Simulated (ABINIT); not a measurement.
CoIr:

```xyz
2
Lattice="1.3242 0.7645 4.1648 -1.3242 0.7645 4.1648 0.0000 -1.5291 4.1648" Properties=species:S:1:pos:R:3 pbc="T T T"
Ir    0.0000    0.0000    6.2472
Co    0.0000    0.0000    0.0000
```

The cell comes from a database or a generator and needn't be the stable form of this composition.

| Item | Value |
| --- | --- |
| Program | ABINIT 10.8.3 (patched build) |
| Task | relaxation of cell and atoms |
| Functional | LDA |
| Potentials or basis | JTH PAW LDA v2.0 |
| Cutoff | 707 eV |
| k mesh | 7 × 7 × 7 |
| Occupations | fermi-dirac, width 0.05 eV |
| Spin | collinear spin, ferromagnetic start |
| Starting moments | [0.6, 2.0] μB |

At the start: pressure -14.1 GPa; volume 12.65 Å³/atom.

Q: How do energy, volume and symmetry change on relaxing?

A: Over 5 steps the energy falls by 27.9 meV/atom and the volume is 12.05 Å³/atom (-4.7 %); space group R-3m (No. 166, to 0.05 Å); moment 1.04 μB per cell.

The path:
```tsv
step	energy change (eV)	largest force (eV/Å)	pressure (GPa)	volume (Å³)
1	0.0000	0.0000	-14.15	25.30
2	-0.0550	0.0000	-1.58	24.22
3	-0.0557	0.0000	0.14	24.09
4	-0.0557	0.0000	0.05	24.10
5	-0.0557	0.0000	0.00	24.10
```

Final structure:
```
CELL_PARAMETERS angstrom
1.30393 0.75282 4.09169
-1.30393 0.75282 4.09169
0.00000 -1.50564 4.09169
ATOMIC_POSITIONS crystal
Ir 0.50000 0.50000 0.50000
Co 0.00000 0.00000 0.00000
```

Caveat: the k mesh is coarse (spacing up to 0.40 Å⁻¹), so the values aren't converged; small starting moments can end in a higher magnetic state in this program; the atomic spheres overlap.

The LDA cell relaxation behind this (2 atoms in its input) needed 6.5 min on 4 MPI ranks of Arm Neoverse V1. The command was `mpirun --bind-to none -np 4 abinit run.abi > log 2>&1`. The host was shared with other jobs.
